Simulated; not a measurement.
# C₂H₇AlFN: one molecule under many settings, part 2 of 2

Gaussian basis; the settings change from run to run. Earlier steps stand in the parts before.

## 7. MP2/cc-pVTZ

This run has multiplicity 3, atoms shaken by 0.08 Å, finite nuclei, high accuracy.

in.yaml

```yaml
crystal:
  periodic: [false, false, false]
  atoms:
    - {symbol: C, position_ang: [-1.223853, -0.708269, 0.563281]}
    - {symbol: N, position_ang: [0.026003, 0.201359, -0.026484]}
    - {symbol: C, position_ang: [1.133444, -0.243094, 0.568456]}
    - {symbol: Al, position_ang: [-0.140287, 1.445002, -0.840044]}
    - {symbol: F, position_ang: [-1.666873, 1.823041, -1.535680]}
    - {symbol: H, position_ang: [-1.166032, -1.003976, 1.528239]}
    - {symbol: H, position_ang: [-0.912395, -1.939671, -0.103196]}
    - {symbol: H, position_ang: [-2.020516, -0.566749, -0.206647]}
    - {symbol: H, position_ang: [1.320760, -0.324235, 1.619781]}
    - {symbol: H, position_ang: [2.133012, 0.368821, 0.283351]}
    - {symbol: H, position_ang: [1.510910, -1.276187, 0.147831]}
    - {symbol: H, position_ang: [0.930801, 2.571008, -1.238517]}
basis:
  gaussian: {orbitals: cc-pVTZ, nuclear_model: gaussian}
magnetization: {spin_polarized: true, initial_magnetization: 2}
hamiltonian: {xc: {name: HF}}
correlation: {method: mp2}
accuracy: high
```

Launch:

```
> dft run in.yaml --threads 4 --pin off --events-out ev --progress --plain --max-ram 10444MiB
```

Output (excerpt; [...] marks lines left out):

```text
Functional definition: HF
  name "HF"
  cite "Fock, Z. Phys. 61, 126 (1930) doi:10.1007/BF01340294"
  parent pbe
[...]
4592 factors; integrals over basis functions are off by at most 7.3e-9 eV
[...]
mean field -12937.34534786 eV, -475.4386722863 hartree, gradient 2.2e-8 eV, S^2 2.019965; 10 other end points of the search recorded, 0 dependent functions left out
9 core orbitals not correlated: weight in the atoms' cores, before any rotation towards them, 1.000 or more for the frozen orbitals, at most 0.000 for the correlated occupied ones
reference -12937.34534786 eV, -475.4386722863 hartree; 16, 14 occupied and 227, 229 virtual orbitals, 4592 factors
second order -23.87615626 eV of doubles, -0.00000000 eV of singles
Total energy: -12961.22150412 eV, -476.3161048449 hartree
```

It took 57 s on 4 threads of Arm Neoverse V2, shared host; peak memory 2.1 GiB.

⟨S²⟩ 2.020.

## 8. PBE-QIDH/aug-cc-pVDZ

This run has charge +1, multiplicity 2.

in.yaml

```yaml
crystal:
  periodic: [false, false, false]
  atoms:
    - {symbol: C, position_ang: [-1.073282, -0.857193, 0.284096]}
    - {symbol: N, position_ang: [0.001300, 0.053024, -0.034235]}
    - {symbol: C, position_ang: [1.270177, -0.365488, 0.510482]}
    - {symbol: Al, position_ang: [-0.191625, 1.524027, -0.983886]}
    - {symbol: F, position_ang: [-1.705805, 1.880836, -1.540695]}
    - {symbol: H, position_ang: [-1.210869, -0.952646, 1.370394]}
    - {symbol: H, position_ang: [-0.876143, -1.864548, -0.108893]}
    - {symbol: H, position_ang: [-2.015011, -0.508026, -0.144309]}
    - {symbol: H, position_ang: [1.235378, -0.438452, 1.606647]}
    - {symbol: H, position_ang: [2.059519, 0.345377, 0.250354]}
    - {symbol: H, position_ang: [1.569549, -1.350994, 0.126787]}
    - {symbol: H, position_ang: [1.013812, 2.479085, -1.302743]}
basis:
  gaussian: {orbitals: aug-cc-pVDZ}
total_charge: 1
magnetization: {spin_polarized: true, initial_magnetization: 1}
hamiltonian: {xc: {name: PBE-QIDH}}
```

The command is unchanged.

Output (excerpt; [...] marks lines left out):

```text
Functional definition: PBE-QIDH
  name "PBE-QIDH"
  cite "Brémond, Sancho-García, Pérez-Jiménez & Adamo, J. Chem. Phys. 141, 031101 (2014) doi:10.1063/1.4890314"
  cite "Perdew, Burke & Ernzerhof, Phys. Rev. Lett. 77, 3865 (1996) doi:10.1103/PhysRevLett.77.3865"
[...]
1773 factors; integrals over basis functions are off by at most 7.8e-4 eV
[...]
mean field -12964.60777783 eV, -476.4405481085 hartree, gradient 4.7e-6 eV, S^2 0.759205; 1 other end points of the search recorded, 0 dependent functions left out
9 core orbitals not correlated: weight in the atoms' cores, before any rotation towards them, 1.000 or more for the frozen orbitals, at most 0.000 for the correlated occupied ones
reference -12964.60779557 eV, -476.4405487603 hartree; 15, 14 occupied and 158, 159 virtual orbitals, 1773 factors
second order -21.66192868 eV of doubles, -0.00000000 eV of singles
Total energy: -12971.82843846 eV, -476.7059024924 hartree
```

Wall time 13 s (4 threads of Arm Neoverse V2, shared host); peak memory 1 GiB.

⟨S²⟩ 0.759.

## 9. PBE0-DH/def2-SVPD

in.yaml: that of step 8 with these lines changed.

```diff
@@ -16,5 +16,3 @@
 basis:
-  gaussian: {orbitals: aug-cc-pVDZ}
-total_charge: 1
-magnetization: {spin_polarized: true, initial_magnetization: 1}
-hamiltonian: {xc: {name: PBE-QIDH}}
+  gaussian: {orbitals: def2-SVPD}
+hamiltonian: {xc: {name: PBE0-DH}}
```

Same command.

Output (excerpt; [...] marks lines left out):

```text
Functional definition: PBE0-DH
  name "PBE0-DH"
  cite "Brémond & Adamo, J. Chem. Phys. 135, 024106 (2011) doi:10.1063/1.3604569"
  cite "Perdew, Burke & Ernzerhof, Phys. Rev. Lett. 77, 3865 (1996) doi:10.1103/PhysRevLett.77.3865"
[...]
1586 factors; integrals over basis functions are off by at most 9.4e-4 eV
[...]
mean field -12973.82878812 eV, -476.7794139863 hartree, gradient 5.8e-6 eV, S^2 0.000000; 0 other end points of the search recorded, 0 dependent functions left out
9 core orbitals not correlated: weight in the atoms' cores, before any rotation towards them, 1.000 or more for the frozen orbitals, at most 0.000 for the correlated occupied ones
reference -12973.82881421 eV, -476.7794149453 hartree; 15, 15 occupied and 139, 139 virtual orbitals, 1586 factors
second order -24.96704871 eV of doubles, -0.00000000 eV of singles
Total energy: -12976.94969530 eV, -476.8941052099 hartree
```

Wall time 3 s (4 threads of Arm Neoverse V2, shared host).

## 10. B97/cc-pVDZ

Set apart from the defaults: atoms shaken by 0.03 Å, high accuracy.

in.yaml

```yaml
crystal:
  periodic: [false, false, false]
  atoms:
    - {symbol: C, position_ang: [-1.093461, -0.877660, 0.240577]}
    - {symbol: N, position_ang: [0.049870, 0.055901, -0.050352]}
    - {symbol: C, position_ang: [1.256627, -0.362222, 0.519869]}
    - {symbol: Al, position_ang: [-0.220063, 1.505819, -0.957089]}
    - {symbol: F, position_ang: [-1.683697, 1.953701, -1.572739]}
    - {symbol: H, position_ang: [-1.224935, -0.951350, 1.368596]}
    - {symbol: H, position_ang: [-0.826681, -1.901836, -0.109755]}
    - {symbol: H, position_ang: [-2.039835, -0.504947, -0.155455]}
    - {symbol: H, position_ang: [1.205001, -0.439531, 1.623612]}
    - {symbol: H, position_ang: [2.119367, 0.332701, 0.282216]}
    - {symbol: H, position_ang: [1.605179, -1.362555, 0.072529]}
    - {symbol: H, position_ang: [0.946710, 2.485791, -1.301249]}
basis:
  gaussian: {orbitals: cc-pVDZ}
hamiltonian: {xc: {name: B97}}
accuracy: high
output: {forces: true}
```

Launched as before.

Output (excerpt; [...] marks lines left out):

```text
Functional definition: B97
  name "B97"
  cite "Becke, J. Chem. Phys. 107, 8554 (1997) doi:10.1063/1.475007"
[...]
      + integral(e_c_pw_opposite_spin*poly(b97_u_opposite, cos0, cos1, cos2))
2655 factors; integrals over basis functions are off by at most 3.8e-9 eV
[...]
mean field -12991.10454559 eV, -477.4142863635 hartree, gradient 2.9e-8 eV, S^2 0.000000; 0 other end points of the search recorded, 0 dependent functions left out
[...]
reference -12991.10454826 eV, -477.4142864615 hartree; 24, 24 occupied and 85, 85 virtual orbitals, 2655 factors
Total energy: -12991.10454826 eV, -477.4142864615 hartree
Atom 0 at    -1.093461    -0.877660     0.240577 Å, force     1.406291     0.212847     1.321678 eV/Å
Atom 1 at     0.049870     0.055901    -0.050352 Å, force    -2.598760    -1.205496     0.166143 eV/Å
Atom 2 at     1.256627    -0.362222     0.519869 Å, force     2.667222    -0.911208    -0.213914 eV/Å
Atom 3 at    -0.220063     1.505819    -0.957089 Å, force     1.304556     1.159525    -0.458498 eV/Å
Atom 4 at    -1.683697     1.953701    -1.572739 Å, force    -1.536887     0.169503    -0.443122 eV/Å
Atom 5 at    -1.224935    -0.951350     1.368596 Å, force     0.061627    -0.013117    -0.790435 eV/Å
Atom 6 at    -0.826681    -1.901836    -0.109755 Å, force    -0.367275     0.250166    -0.116058 eV/Å
Atom 7 at    -2.039835    -0.504947    -0.155455 Å, force    -0.152276    -0.011838    -0.416418 eV/Å
Atom 8 at     1.205001    -0.439531     1.623612 Å, force     0.053653    -0.220027     0.058862 eV/Å
Atom 9 at     2.119367     0.332701     0.282216 Å, force    -0.767430    -0.267314     0.171490 eV/Å
Atom 10 at     1.605179    -1.362555     0.072529 Å, force    -0.361919     0.691570     0.709052 eV/Å
Atom 11 at     0.946710     2.485791    -1.301249 Å, force     0.291198     0.145389     0.011221 eV/Å
Dipole moment:     0.180784    -0.348890     0.280132 e Å
```

Wall time 12 s (4 threads of Arm Neoverse V2, shared host); peak memory 0.71 GiB.

Largest force 2.870 eV/Å, dipole 2.32 D.

## 11. All runs side by side

| level | charge | multiplicity | geometry | functions | energy (eV) | time |
| --- | --- | --- | --- | --- | --- | --- |
| B97/ANO-RCC-VTZP | 0 | 1 | relaxed | 252 | -13010.736 | 7.5 s |
| LC-wPBE/6-31G | 0 | 1 | relaxed | 63 | -13000.112 | 0.8 s |
| PBE0/6-31G* | 0 | 1 | shaken, point charge | 93 | -12975.583 | 1.2 s |
| r2SCAN0/def2-SVP | 1 | 2 | relaxed | 109 | -12974.106 | 2.3 s |
| PBEsol/STO-3G | 0 | 1 | relaxed | 36 | -12781.283 | 0.35 s |
| MP2/cc-pVTZ | 0 | 3 | shaken | 252 | -12961.222 | 57 s |
| PBE-QIDH/aug-cc-pVDZ | 1 | 2 | relaxed | 182 | -12971.828 | 13 s |
| PBE0-DH/def2-SVPD | 0 | 1 | relaxed | 163 | -12976.950 | 3 s |
| B97/cc-pVDZ | 0 | 1 | shaken | 109 | -12991.105 | 12 s |

## 12. Results

What follows sums up all 2 parts.

| quantity | value |
| --- | --- |
| runs | 9 |
| quickest | PBEsol/STO-3G, 0.35 s |
| slowest | MP2/cc-pVTZ, 57 s |
| spread of total energies, same state and geometry | 229.5 eV |

In words: Run time spans a factor of 163, from PBEsol/STO-3G to MP2/cc-pVTZ. The jobs differ in tasks and options as well as level. Total energies at one charge and spin differ by 229 eV between levels, so only differences within one level mean anything. Some of these runs are scalar-relativistic and others not, which shifts the totals of all-electron atoms past neon by several eV an atom and more; core potentials, where a basis has them, take the core out of the total altogether. At the PBE0-D4/def2-TZVP geometry and in the same state, the sound runs without point charges leave forces up to 1.73 eV/Å (LC-wPBE/6-31G), against 2.9 eV/Å where the atoms were moved.
